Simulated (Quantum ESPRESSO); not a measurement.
LiRh:

```
Rh Li
1.0
     2.65230    0.00000    0.00000
    -1.32615    2.29696    0.00000
     0.00000    0.00000    4.32660
Rh Li
1 1
Direct
  0.66667 0.33333 0.00000
  0.00000 0.00000 0.50000
```

The cell comes from a database or a generator and needn't be the stable form of this composition.

| Quantity | Value |
| --- | --- |
| Program | Quantum ESPRESSO 7.5 |
| Task | Wannier functions |
| Functional | PBEsol |
| Potentials or basis | PseudoDojo 0.4.1 SR PBEsol standard |
| Cutoff | 1197 eV |
| Density cutoff | 4789 eV |
| k mesh | 8 × 8 × 4 |
| Occupations | fermi-dirac, width 0.05 eV |
| Spin | no spin polarisation |
| Iterations | 0 |
| Mixing beta | 0.5 |
| Most SCF iterations | 120 |
| SCF threshold | 4e-10 Ry |
| k mesh for the Wannier functions | 7 × 7 × 4 |

Start: SCDM with an erfc weight, μ = 4.0 eV over the reference level, σ = 2.0 eV, one function for each orbital of the shells Rh spd, Li s; the lowest 5 bands are left out; no minimisation of the spread. The reference level is the Fermi level, or the middle of the gap.

Problem. With SCDM with an erfc weight, how many functions result, how localised are they, and how well do they interpolate the bands?

Solution. 10 functions with spreads from 2.68 to 16.59 Å², 58.1 Å² in all; they miss the direct bands by 58 meV (root mean square).

Wannier functions:
| function | nearest atom | distance (Å) | spread (Å²) | on-site energy from the reference level (eV) |
| --- | --- | --- | --- | --- |
| 1 | 1 Rh | 0.26 | 3.27 | 0.78 |
| 2 | 1 Rh | 0.16 | 2.68 | -0.04 |
| 3 | 1 Rh | 0.42 | 3.44 | 0.83 |
| 4 | 1 Rh | 0.16 | 2.91 | 0.41 |
| 5 | 1 Rh | 0.23 | 2.69 | -0.05 |
| 6 | 1 Rh | 0.30 | 3.44 | 0.74 |
| 7 | 1 Rh | 0.39 | 4.25 | 1.52 |
| 8 | 2 Li | 0.12 | 8.55 | 4.49 |
| 9 | 1 Rh | 1.37 | 16.59 | 9.10 |
| 10 | 2 Li | 0.10 | 10.29 | 10.71 |

Parts of the spread (Å²): invariant 15.90, diagonal 11.520, off-diagonal 30.69, total 58.11. Against the direct bands the interpolation misses by 58 meV (root mean square) and 281 meV at most, for states up to 1 eV over the reference level.

Caveat: the k mesh is coarse (spacing up to 0.36 Å⁻¹), so the values aren't converged.

Time and hardware: the Quantum ESPRESSO run behind this (2 atoms in its input) took 2.1 min (wall time) on one thread of Intel Xeon Platinum 8488C (Sapphire Rapids). The host was shared with other jobs.
